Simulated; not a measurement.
# Li2S: a line through an energy map

Aim: follow the energy of Li₂S (Fm-3m, No. 225; 3 atoms in the cell) along one coordinate, equal normal strain along x, y and z, with the other held at amplitude of mode 6 (332 cm⁻¹) = −0.154 Å.

Program: an electronic-structure code. Level of theory: DFT r2SCAN, scalar-relativistic, plane waves, PAW. These are calculated values, not measurements.

### 1 The structure to begin with

The structure is cubic, space group Fm-3m (No. 225). Conventional cell: a = 5.691 Å, b = 5.691 Å, c = 5.691 Å, α = 90.00°, β = 90.00°, γ = 90.00°. Li (site symmetry -43m) is surrounded by 4 S at 2.46 Å. S (site symmetry m-3m) has 8 Li at 2.46 Å as nearest neighbours.

As a file:

```
Li S
1.0
     0.00000    2.84528    2.84528
     2.84528    0.00000    2.84528
     2.84528    2.84528    0.00000
Li S
2 1
Direct
  0.25000 0.25000 0.25000
  0.75000 0.75000 0.75000
  0.00000 0.00000 0.00000
```

It is the result of an earlier relaxation at this level (volume 15.36 Å³/atom; gap on the mesh: 3.87 eV).

### 2 The scan

The energy is mapped over a normal mode and a strain (zone-centre modes of the cell shown) (x along [1 0 0], y along [0 1 0], z along [0 0 1] of the conventional cell).

The axes are (1) amplitude of mode 6 (332 cm⁻¹), largest displacement in the unstrained cell: 11 values from −0.193 Å; (2) equal normal strain along x, y and z: 7 values from −2.50 %.

Nothing else is relaxed (the pattern is fixed in fractional coordinates). Energies count from the relaxed high-symmetry cell. Points are written as (first, second).

The modes come from a phonon run on the reference cell, made beforehand.

Displacement patterns for an amplitude of 1 (Å):

```
atom     x1     y1      z1
 Li1  0.000  0.000   1.000
 Li2  0.000  0.000   1.000
  S3  0.000  0.000  -0.433
```

### 3 Point (−0.154 Å, −2.50 %)

Contents of input.yaml:

```yaml
crystal:
  lattice:
    - [0.0, 2.774151309, 2.774151309]
    - [2.774151309, 0.0, 2.774151309]
    - [2.774151309, 2.774151309, 0.0]
  atoms:
    - { symbol: Li, position: [0.2228673776, 0.2228673776, 0.2771326224] }
    - { symbol: Li, position: [0.7228673776, 0.7228673776, 0.7771326224] }
    - { symbol: S, position: [0.0117467498, 0.0117467498, -0.0117467498] }
basis:
  ecutwfc: 520.0
kpoints:
  mp_grid: { grid: [8, 8, 8] }
hamiltonian:
  xc: r2scan
scf:
  occupations: { method: gaussian, width: 0.05 }
output:
  forces: true
  stress: true
  eigenvalues: true
```

Command:

```
$ dft run input.yaml --threads 1 --pin off --max-ram 2048MiB --backend cpu --events-out ev --progress --plain --runs-dir out
```

Log, shortened:

```text
Warning: RAYON_NUM_THREADS=1 ignored (pool sized by the plan → 1); use --threads N
[...]
Pseudopotentials: kind: paw
Pseudopotential: Li, paw, valence charge 3, recommended cutoff 500 eV (meta_gga), Li.paw
Pseudopotential: S, paw, valence charge 6, recommended cutoff 500 eV (meta_gga), S.paw
Functional definition: r2SCAN
[...]
Crystal: 3 atoms, lattice volume = 42.699 Å³
Basis set: ecut = 520 eV, 1139 PW (Γ), exchange–correlation on 120×120×120 points (64 copies of the dense FFT grid, shifted against one another)
Bands: 10, of which v1, the nominal top of the filled ones, is band 6 counted from 1 (5 counted from 0)
Symmetry: 8 space group operations
Space group: I4mm (ITA 107), of the structure as read, at distance tolerance 3.5e-5 Å
k-points: 59 of 512 (time reversal used)
[...]
SCF iter   1: F=—  HF=-1320.391013 eV  |F-HF|=—  |Δ(HF+E_count)|=         —  Δρ=3.67e-3  dr2=2.67e-3  dr2_τ=9.59e-3  ethr=1.77e-3  ⟨swp⟩=5.1  Hψ=3846  notcnv=0
[...]
SCF iter   6: F=-1320.461095 eV  HF=-1320.461095 eV  |F-HF|=5.89e-9  |Δ(HF+E_count)|=   4.03e-7  Δρ=7.83e-6  dr2=3.95e-8  dr2_τ=1.75e-9  ethr=8.33e-10  ⟨swp⟩=5.5  Hψ=2858  notcnv=0
[...]
SCF converged after 6 iterations
Free energy (F): -1320.461095 eV
[...]
E sigma→0 (E₀):  -1320.461095 eV
Fermi energy:    4.557715 eV
[...]
--- Forces (eV/Å), atoms counted from 1 ---
  atom   1  Li     0.00000000    -0.00000000     0.54386694
  atom   2  Li     0.00000000     0.00000000     0.54386694
  atom   3  S     -0.00000000     0.00000000    -1.08760611
[...]
--- Stress (GPa, compression-positive) ---
        5.354640       0.000000       0.000000
        0.000000       5.354640       0.000000
        0.000000       0.000000       4.013443
  P = ⅓ Tr σ = 4.9076 GPa (49.076 kbar)
--- Band table (eV; the first three rows and the last of 59) ---
  k-point 0: bands = ["-42.6809", "-42.6237", "-9.0788", "2.5583", "2.5583", "2.7023", "8.0011", "9.6600", "9.7140", "9.7140"]
[...]
```

It took 6.9 s on 1 thread of Arm Neoverse V1, shared host; peak memory 0.44 GiB.

On the map this point reads 155 meV.

### 4 Point (−0.154 Å, −1.67 %)

Changes to input.yaml since step 3:

```diff
@@ -2,5 +2,5 @@
   lattice:
-    - [0.0, 2.774151309, 2.774151309]
-    - [2.774151309, 0.0, 2.774151309]
-    - [2.774151309, 2.774151309, 0.0]
+    - [0.0, 2.7977671611, 2.7977671611]
+    - [2.7977671611, 0.0, 2.7977671611]
+    - [2.7977671611, 2.7977671611, 0.0]
   atoms:
```

Command:

```
$ dft run input.yaml --threads 1 --pin off --max-ram 2048MiB --backend cpu --events-out ev --progress --plain --runs-dir out
```

Log, shortened:

```text
[...]
SCF converged after 6 iterations
Free energy (F): -1320.489756 eV
[...]
E sigma→0 (E₀):  -1320.489756 eV
Fermi energy:    4.376150 eV
[...]
--- Forces (eV/Å), atoms counted from 1 ---
  atom   1  Li     0.00000000    -0.00000000     0.50369455
  atom   2  Li     0.00000000     0.00000000     0.50369455
  atom   3  S     -0.00000000     0.00000000    -1.00726804
[...]
--- Stress (GPa, compression-positive) ---
        3.864996       0.000000       0.000000
        0.000000       3.864996       0.000000
        0.000000       0.000000       2.686240
  P = ⅓ Tr σ = 3.4721 GPa (34.721 kbar)
--- Band table (eV; the first three rows and the last of 59) ---
  k-point 0: bands = ["-42.9129", "-42.8611", "-9.1965", "2.3681", "2.3681", "2.5089", "7.6634", "9.4617", "9.5160", "9.5160"]
[...]
```

It took 7.1 s on 1 thread of Arm Neoverse V1, shared host; peak memory 0.44 GiB.

On the map this point reads 127 meV.

### 5 The run at (−0.154 Å, −0.83 %)

Changes to input.yaml since step 4:

```diff
@@ -2,5 +2,5 @@
   lattice:
-    - [0.0, 2.7977671611, 2.7977671611]
-    - [2.7977671611, 0.0, 2.7977671611]
-    - [2.7977671611, 2.7977671611, 0.0]
+    - [0.0, 2.8216675416, 2.8216675416]
+    - [2.8216675416, 0.0, 2.8216675416]
+    - [2.8216675416, 2.8216675416, 0.0]
   atoms:
```

Command:

```
$ dft run input.yaml --threads 1 --pin off --max-ram 2048MiB --backend cpu --events-out ev --progress --plain --runs-dir out
```

Log, shortened:

```text
Warning: RAYON_NUM_THREADS=1 ignored (pool sized by the plan → 1); use --threads N
[...]
[... 4 set-up lines as earlier in the session ...]
[...]
Crystal: 3 atoms, lattice volume = 44.931 Å³
Basis set: ecut = 520 eV, 1243 PW (Γ), exchange–correlation on 120×120×120 points (64 copies of the dense FFT grid, shifted against one another)
Bands: 10, of which v1, the nominal top of the filled ones, is band 6 counted from 1 (5 counted from 0)
[... 1 set-up line as earlier in the session ...]
Space group: I4mm (ITA 107), of the structure as read, at distance tolerance 3.6e-5 Å
k-points: 59 of 512 (time reversal used)
[...]
SCF iter   1: F=—  HF=-1320.443809 eV  |F-HF|=—  |Δ(HF+E_count)|=         —  Δρ=3.61e-3  dr2=2.85e-3  dr2_τ=8.09e-3  ethr=1.77e-3  ⟨swp⟩=5.0  Hψ=3885  notcnv=0
[...]
SCF iter   7: F=-1320.509558 eV  HF=-1320.509558 eV  |F-HF|=4.17e-10  |Δ(HF+E_count)|=   4.65e-8  Δρ=4.77e-6  dr2=1.34e-8  dr2_τ=2.45e-10  ethr=8.33e-10  ⟨swp⟩=4.6  Hψ=2273  notcnv=0
[...]
SCF converged after 7 iterations
Free energy (F): -1320.509558 eV
[...]
E sigma→0 (E₀):  -1320.509558 eV
Fermi energy:    4.198830 eV
[...]
--- Forces (eV/Å), atoms counted from 1 ---
  atom   1  Li    -0.00000000    -0.00000000     0.46524222
  atom   2  Li     0.00000000     0.00000000     0.46524222
  atom   3  S     -0.00000000     0.00000000    -0.93040127
[...]
--- Stress (GPa, compression-positive) ---
        2.501059       0.000000       0.000000
        0.000000       2.501059       0.000000
        0.000000       0.000000       1.473650
  P = ⅓ Tr σ = 2.1586 GPa (21.586 kbar)
--- Band table (eV; the first three rows and the last of 59) ---
  k-point 0: bands = ["-43.1434", "-43.0966", "-9.3105", "2.1834", "2.1834", "2.3209", "7.3340", "9.2666", "9.3212", "9.3212"]
[...]
```

It took 8.5 s on 1 thread of Arm Neoverse V1, shared host; peak memory 0.44 GiB.

Energy on the map's scale: 107 meV.

### 6 Grid point (−0.154 Å, 0.00 %)

Changes to input.yaml since step 5:

```diff
@@ -2,5 +2,5 @@
   lattice:
-    - [0.0, 2.8216675416, 2.8216675416]
-    - [2.8216675416, 0.0, 2.8216675416]
-    - [2.8216675416, 2.8216675416, 0.0]
+    - [0.0, 2.8452833938, 2.8452833938]
+    - [2.8452833938, 0.0, 2.8452833938]
+    - [2.8452833938, 2.8452833938, 0.0]
   atoms:
```

Command:

```
$ dft run input.yaml --threads 1 --pin off --max-ram 2048MiB --backend cpu --events-out ev --progress --plain --runs-dir out
```

Log, shortened:

```text
Warning: RAYON_NUM_THREADS=1 ignored (pool sized by the plan → 1); use --threads N
[...]
[... 4 set-up lines as earlier in the session ...]
[...]
Crystal: 3 atoms, lattice volume = 46.069 Å³
Basis set: ecut = 520 eV, 1243 PW (Γ), exchange–correlation on 120×120×120 points (64 copies of the dense FFT grid, shifted against one another)
Bands: 10, of which v1, the nominal top of the filled ones, is band 6 counted from 1 (5 counted from 0)
[... 2 set-up lines as earlier in the session ...]
k-points: 59 of 512 (time reversal used)
[...]
SCF iter   1: F=—  HF=-1320.456897 eV  |F-HF|=—  |Δ(HF+E_count)|=         —  Δρ=3.59e-3  dr2=2.93e-3  dr2_τ=7.45e-3  ethr=1.77e-3  ⟨swp⟩=5.0  Hψ=3903  notcnv=0
[...]
SCF iter   7: F=-1320.520644 eV  HF=-1320.520644 eV  |F-HF|=5.36e-10  |Δ(HF+E_count)|=   6.31e-8  Δρ=5.12e-6  dr2=1.58e-8  dr2_τ=2.62e-10  ethr=8.33e-10  ⟨swp⟩=5.0  Hψ=2764  notcnv=0
[...]
SCF converged after 7 iterations
Free energy (F): -1320.520644 eV
[...]
E sigma→0 (E₀):  -1320.520644 eV
Fermi energy:    4.029466 eV
[...]
--- Forces (eV/Å), atoms counted from 1 ---
  atom   1  Li     0.00000000    -0.00000000     0.42931217
  atom   2  Li    -0.00000000     0.00000000     0.42931217
  atom   3  S     -0.00000000     0.00000000    -0.85853399
[...]
--- Stress (GPa, compression-positive) ---
        1.283132       0.000000       0.000000
        0.000000       1.283132       0.000000
        0.000000       0.000000       0.393319
  P = ⅓ Tr σ = 0.9865 GPa (9.865 kbar)
--- Band table (eV; the first three rows and the last of 59) ---
  k-point 0: bands = ["-43.3666", "-43.3241", "-9.4191", "2.0078", "2.0078", "2.1422", "7.0200", "9.0788", "9.1337", "9.1337"]
[...]
```

Run time: 7.9 s. Hardware: 1 thread of Arm Neoverse V1, shared host; peak memory 0.45 GiB.

On the map this point reads 96 meV.

### 7 Changing settings: same input

Changes to input.yaml since step 6:

```diff
@@ -19,3 +19,3 @@
   forces: true
+  eigenvalues: true
   stress: true
-  eigenvalues: true
```

Command:

```
$ dft run input.yaml --threads 1 --pin off --max-ram 2048MiB --backend cpu --events-out ev --progress --plain --runs-dir out
```

Log, shortened:

```text
Warning: RAYON_NUM_THREADS=1 ignored (pool sized by the plan → 1); use --threads N
[...]
[... 4 set-up lines as earlier in the session ...]
[...]
Crystal: 3 atoms, lattice volume = 46.069 Å³
Basis set: ecut = 520 eV, 1243 PW (Γ), exchange–correlation on 120×120×120 points (64 copies of the dense FFT grid, shifted against one another)
Bands: 10, of which v1, the nominal top of the filled ones, is band 6 counted from 1 (5 counted from 0)
[... 2 set-up lines as earlier in the session ...]
k-points: 59 of 512 (time reversal used)
[...]
SCF iter   1: F=—  HF=-1320.456897 eV  |F-HF|=—  |Δ(HF+E_count)|=         —  Δρ=3.59e-3  dr2=2.93e-3  dr2_τ=7.45e-3  ethr=1.77e-3  ⟨swp⟩=5.0  Hψ=3903  notcnv=0
[...]
SCF iter   7: F=-1320.520644 eV  HF=-1320.520644 eV  |F-HF|=5.36e-10  |Δ(HF+E_count)|=   6.31e-8  Δρ=5.12e-6  dr2=1.58e-8  dr2_τ=2.62e-10  ethr=8.33e-10  ⟨swp⟩=5.0  Hψ=2764  notcnv=0
[...]
SCF converged after 7 iterations
Free energy (F): -1320.520644 eV
[...]
E sigma→0 (E₀):  -1320.520644 eV
Fermi energy:    4.029466 eV
[...]
--- Forces (eV/Å), atoms counted from 1 ---
  atom   1  Li     0.00000000    -0.00000000     0.42931217
  atom   2  Li    -0.00000000     0.00000000     0.42931217
  atom   3  S     -0.00000000     0.00000000    -0.85853399
[...]
--- Stress (GPa, compression-positive) ---
        1.283132       0.000000       0.000000
        0.000000       1.283132       0.000000
        0.000000       0.000000       0.393319
  P = ⅓ Tr σ = 0.9865 GPa (9.865 kbar)
--- Band table (eV; the first three rows and the last of 59) ---
  k-point 0: bands = ["-43.3666", "-43.3241", "-9.4191", "2.0078", "2.0078", "2.1422", "7.0200", "9.0788", "9.1337", "9.1337"]
[...]
```

Wall time 8.1 s (1 thread of Arm Neoverse V1, shared host); peak memory 0.45 GiB.

| run | ending | energy change | pressure (GPa) | gap (eV) | force (eV/Å) | cycles | time |
| --- | --- | --- | --- | --- | --- | --- | --- |
| step 6 | converged | 0 | 1.0 | 3.77 | 0.86 | 7 | 7.9 s |
| variant | converged | 0.0 meV/atom | 1.0 | 3.77 | 0.86 | 7 | 8.1 s |

Cost: the same number of cycles.

### 8 Grid point (−0.154 Å, 0.83 %)

Changes to input.yaml since step 6:

```diff
@@ -2,5 +2,5 @@
   lattice:
-    - [0.0, 2.8452833938, 2.8452833938]
-    - [2.8452833938, 0.0, 2.8452833938]
-    - [2.8452833938, 2.8452833938, 0.0]
+    - [0.0, 2.868899246, 2.868899246]
+    - [2.868899246, 0.0, 2.868899246]
+    - [2.868899246, 2.868899246, 0.0]
   atoms:
```

Command:

```
$ dft run input.yaml --threads 1 --pin off --max-ram 2048MiB --backend cpu --events-out ev --progress --plain --runs-dir out
```

Log, shortened:

```text
[...]
SCF converged after 6 iterations
Free energy (F): -1320.523874 eV
[...]
E sigma→0 (E₀):  -1320.523874 eV
Fermi energy:    3.865651 eV
[...]
--- Forces (eV/Å), atoms counted from 1 ---
  atom   1  Li     0.00000000    -0.00000000     0.39525523
  atom   2  Li    -0.00000000     0.00000000     0.39525523
  atom   3  S     -0.00000000     0.00000000    -0.79057697
[...]
--- Stress (GPa, compression-positive) ---
        0.183170       0.000000       0.000000
        0.000000       0.183170       0.000000
        0.000000       0.000000      -0.580189
  P = ⅓ Tr σ = -0.0713 GPa (-0.713 kbar)
--- Band table (eV; the first three rows and the last of 59) ---
  k-point 0: bands = ["-43.5850", "-43.5466", "-9.5237", "1.8387", "1.8387", "1.9702", "6.7170", "8.8958", "8.9510", "8.9510"]
[...]
```

Wall time 7.7 s (1 thread of Arm Neoverse V1, shared host); peak memory 0.48 GiB.

That is 92 meV from the zero.

### 9 The run at (−0.154 Å, 1.67 %)

Changes to input.yaml since step 8:

```diff
@@ -2,5 +2,5 @@
   lattice:
-    - [0.0, 2.868899246, 2.868899246]
-    - [2.868899246, 0.0, 2.868899246]
-    - [2.868899246, 2.868899246, 0.0]
+    - [0.0, 2.8927996265, 2.8927996265]
+    - [2.8927996265, 0.0, 2.8927996265]
+    - [2.8927996265, 2.8927996265, 0.0]
   atoms:
```

Command:

```
$ dft run input.yaml --threads 1 --pin off --max-ram 2048MiB --backend cpu --events-out ev --progress --plain --runs-dir out
```

Log, shortened:

```text
[...]
SCF converged after 6 iterations
Free energy (F): -1320.519686 eV
[...]
E sigma→0 (E₀):  -1320.519686 eV
Fermi energy:    3.705541 eV
[...]
--- Forces (eV/Å), atoms counted from 1 ---
  atom   1  Li     0.00000000    -0.00000000     0.36272445
  atom   2  Li     0.00000000     0.00000000     0.36272445
  atom   3  S     -0.00000000     0.00000000    -0.72551060
[...]
--- Stress (GPa, compression-positive) ---
       -0.820474       0.000000       0.000000
        0.000000      -0.820474       0.000000
        0.000000       0.000000      -1.465950
  P = ⅓ Tr σ = -1.0356 GPa (-10.356 kbar)
--- Band table (eV; the first three rows and the last of 59) ---
  k-point 0: bands = ["-43.8022", "-43.7674", "-9.6253", "1.6743", "1.6743", "1.8030", "6.4214", "8.7154", "8.7710", "8.7710"]
[...]
```

Wall time 7.8 s (1 thread of Arm Neoverse V1, shared host); peak memory 0.48 GiB.

That is 97 meV from the zero.

### 10 The run at (−0.154 Å, 2.50 %)

Changes to input.yaml since step 9:

```diff
@@ -2,5 +2,5 @@
   lattice:
-    - [0.0, 2.8927996265, 2.8927996265]
-    - [2.8927996265, 0.0, 2.8927996265]
-    - [2.8927996265, 2.8927996265, 0.0]
+    - [0.0, 2.9164154786, 2.9164154786]
+    - [2.9164154786, 0.0, 2.9164154786]
+    - [2.9164154786, 2.9164154786, 0.0]
   atoms:
```

Command:

```
$ dft run input.yaml --threads 1 --pin off --max-ram 2048MiB --backend cpu --events-out ev --progress --plain --runs-dir out
```

Log, shortened:

```text
[...]
SCF converged after 6 iterations
Free energy (F): -1320.508698 eV
[...]
E sigma→0 (E₀):  -1320.508698 eV
Fermi energy:    3.552659 eV
[...]
--- Forces (eV/Å), atoms counted from 1 ---
  atom   1  Li     0.00000000     0.00000000     0.33233070
  atom   2  Li     0.00000000     0.00000000     0.33233070
  atom   3  S     -0.00000000     0.00000000    -0.66472351
[...]
--- Stress (GPa, compression-positive) ---
       -1.713099       0.000000       0.000000
        0.000000      -1.713099       0.000000
        0.000000       0.000000      -2.251510
  P = ⅓ Tr σ = -1.8926 GPa (-18.926 kbar)
--- Band table (eV; the first three rows and the last of 59) ---
  k-point 0: bands = ["-44.0128", "-43.9813", "-9.7219", "1.5183", "1.5183", "1.6442", "6.1395", "8.5419", "8.5977", "8.5977"]
[...]
```

Wall time 8.9 s (1 thread of Arm Neoverse V1, shared host); peak memory 0.48 GiB.

That is 108 meV from the zero.

### 11 Results

| equal normal strain along x, y and z (%) | step | energy (meV) | slope (meV per %) | pressure (GPa) | band gap on the k-mesh (eV) | largest force on an atom (eV/Å) |
| --- | --- | --- | --- | --- | --- | --- |
| −2.50 | 3 | 155 | −40.2 | 4.9 | 3.711 | 1.09 |
| −1.67 | 4 | 127 | −29.0 | 3.5 | 3.735 | 1.01 |
| −0.83 | 5 | 107 | −18.3 | 2.2 | 3.756 | 0.93 |
| 0.00 | 6 | 96 | −8.5 | 1.0 | 3.775 | 0.86 |
| 0.83 | 8 | 92 | 0.6 | −0.1 | 3.791 | 0.79 |
| 1.67 | 9 | 97 | 9.2 | −1.0 | 3.806 | 0.73 |
| 2.50 | 10 | 108 | 17.2 | −1.9 | 3.817 | 0.67 |

Energies count from the relaxed high-symmetry cell. Slopes come from the forces and the stress, not from differences of energies.

```
                                         run       outcome
step 7, run with same input (against step 6)  0.0 meV/atom
```

In words: The lowest point of the line is at 0.83 %, 92 meV from the zero. A fit to energies and slopes at the lowest point and its two neighbours puts the minimum at 0.772 %, with a curvature of about 11 meV per %². The highest point, at −2.50 %, lies 63 meV above the lowest. This is one cut through a surface in two coordinates; the map's lowest point lies off it. A rigid map gives upper bounds: relaxing the other coordinates can only lower a point.
